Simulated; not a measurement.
# Al3O2: what a guessed cell relaxes into

The task: take a trial cell of Al3O2 to zero force and stress.

Computed with an electronic-structure code (DFT PBE, scalar-relativistic, plane waves, PAW, unless a step's input says otherwise).

### Step 1. The system as given

Symmetry: R32, No. 155, trigonal system. Conventional cell: a = 5.354 Å, b = 5.354 Å, c = 6.649 Å, α = 90.00°, β = 90.00°, γ = 120.00°. Around Al (site symmetry 2) lie 4 O at 2.11 to 2.13 Å and 4 Al at 2.33 to 2.36 Å. O (site symmetry 3) has 6 Al at 2.11 to 2.13 Å as nearest neighbours.

Structure file:

```
CELL_PARAMETERS angstrom
2.67680 1.54545 2.21645
-2.67680 1.54545 2.21645
0.00000 -3.09090 2.21645
ATOMIC_POSITIONS crystal
Al 0.24521 0.75479 0.50000
Al 0.50000 0.24521 0.75479
Al 0.75479 0.50000 0.24521
O 0.25404 0.25404 0.25404
O 0.74596 0.74596 0.74596
```

The cell is invented: species swapped into a database cell of Ni3S2 (R32, No. 155), with Al on the Ni sites and O on the S sites. Lengths come from tabulated atomic sizes and are only a guess.

### Step 2. Probe: one point on a coarse mesh

Input file input.yaml:

```yaml
crystal:
  lattice:
    - [2.67679693, 1.54544943, 2.21644562]
    - [-2.67679693, 1.54544943, 2.21644562]
    - [0.0, -3.09089886, 2.21644562]
  atoms:
    - { symbol: Al, position: [0.2452097, 0.7547903, 0.5] }
    - { symbol: Al, position: [0.5, 0.2452097, 0.7547903] }
    - { symbol: Al, position: [0.7547903, 0.5, 0.2452097] }
    - { symbol: O, position: [0.25403896, 0.25403896, 0.25403896] }
    - { symbol: O, position: [0.74596104, 0.74596104, 0.74596104] }
basis:
  ecutwfc: 420
kpoints:
  mp_grid: { grid: [6, 6, 6] }
hamiltonian:
  xc: pbe
scf:
  occupations: { method: gaussian, width: 0.1 }
  lower_state_search: "off"
output:
  forces: true
  stress: true
  eigenvalues: true
```

Command:

```sh
$ dft run input.yaml --threads 1 --pin off --max-ram 2560MiB --backend cpu --events-out ev --progress --plain --runs-dir out
```

The log of the run (excerpt; [...] marks lines left out):

```text
[...]
SCF converged after 6 iterations
Free energy (F): -2741.157024 eV
[...]
E sigma→0 (E₀):  -2741.154135 eV
Entropy (-TS):   -0.005777 eV (-1.155 meV/atom)
Fermi energy:    10.780466 eV
[...]
--- Forces (eV/Å), atoms counted from 1 ---
  atom   1  Al    -3.36318005    -0.00000000    -0.00000000
  atom   2  Al     1.68159003    -2.91259936    -0.00000000
  atom   3  Al     1.68159003     2.91259936    -0.00000000
  atom   4  O      0.00000000     0.00000000    -0.96227033
  atom   5  O      0.00000000    -0.00000000     0.96227033
[...]
--- Stress (GPa, compression-positive) ---
       34.260510       0.000000       0.000000
        0.000000      34.260510      -0.000000
        0.000000      -0.000000      71.743344
  P = ⅓ Tr σ = 46.7548 GPa (467.548 kbar)
--- Band table (eV; the first three rows and the last of 32) ---
  k-point 0: bands = ["-11.6400", "-10.5104", "1.6088", "1.8851", "1.8851", "3.9941", "3.9941", "4.1373", "4.5612", "8.5371", "8.5371", "12.7993", "13.8402", "13.8402", "17.5231", "17.5231"]
[...]
```

Wall time 1.6 s (1 thread of Intel Xeon 6975P-C (Granite Rapids), shared host); peak memory 0.36 GiB.

From the probe: pressure 46.8 GPa, largest force 3.36 eV/Å, gap on this mesh none (metal). A cheap, loose relaxation comes first.

### Step 3. Spin check on a coarse mesh

input.yaml: that of step 2 with these lines changed.

```diff
@@ -9,4 +9,4 @@
     - { symbol: Al, position: [0.7547903, 0.5, 0.2452097] }
-    - { symbol: O, position: [0.25403896, 0.25403896, 0.25403896] }
-    - { symbol: O, position: [0.74596104, 0.74596104, 0.74596104] }
+    - { symbol: O, position: [0.25403896, 0.25403896, 0.25403896], spin: 1.0 }
+    - { symbol: O, position: [0.74596104, 0.74596104, 0.74596104], spin: 1.0 }
 basis:
@@ -24 +24,4 @@
   eigenvalues: true
+  populations: true
+magnetization:
+  spin_polarized: true
```

Command:

```sh
$ dft run input.yaml --threads 1 --pin off --max-ram 2560MiB --backend cpu --events-out ev --progress --plain --runs-dir out
```

The log of the run (excerpt; [...] marks lines left out):

```text
[...]
SCF converged after 17 iterations
Magnetization: 0.0000 μB (10.5000 up, 10.5000 down)
Absolute magnetization: 0.0000 μB (∫|ρ↑−ρ↓|, with the PAW one-centre terms)
Spin contamination: 0.0000 ħ² per cell (⟨S²⟩ above its minimum at these occupations)
[...]
  k-point 0 ↑: bands = ["-11.6399", "-10.5104", "1.6089", "1.8851", "1.8851", "3.9942", "3.9942", "4.1373", "4.5612", "8.5371", "8.5371", "12.7993", "13.8403", "13.8403", "17.5231", "17.5231", "17.9123"]
[...]
--- Löwdin populations: 5 sites ---
  site symbol       q [e]    m [muB]
     0     Al      2.4778     0.0000
     1     Al      2.4778     0.0000
     2     Al      2.4778     0.0000
     3      O      6.6581     0.0000
     4      O      6.6581     0.0000
  spilling = 0.011929 (of n_electrons = 21.000000)
```

Wall time 7.2 s (1 thread of Intel Xeon 6975P-C (Granite Rapids), shared host); peak memory 0.37 GiB.

Per atom:

```
atom  Löwdin electrons
 Al1              2.48
 Al2              2.48
 Al3              2.48
  O4              6.66
  O5              6.66
```

The Löwdin counts miss 0.25 of the 21 electrons, which the atomic orbitals do not span, so they are no charges.

The same cell is solved with trial moments on O. The largest site moment that stays is 0.00 μB and the cell's total 0.00 μB. The workflow keeps spin only above 0.25 μB on a site, so the next run goes without spin.

(Continued in part 2 of 3.)
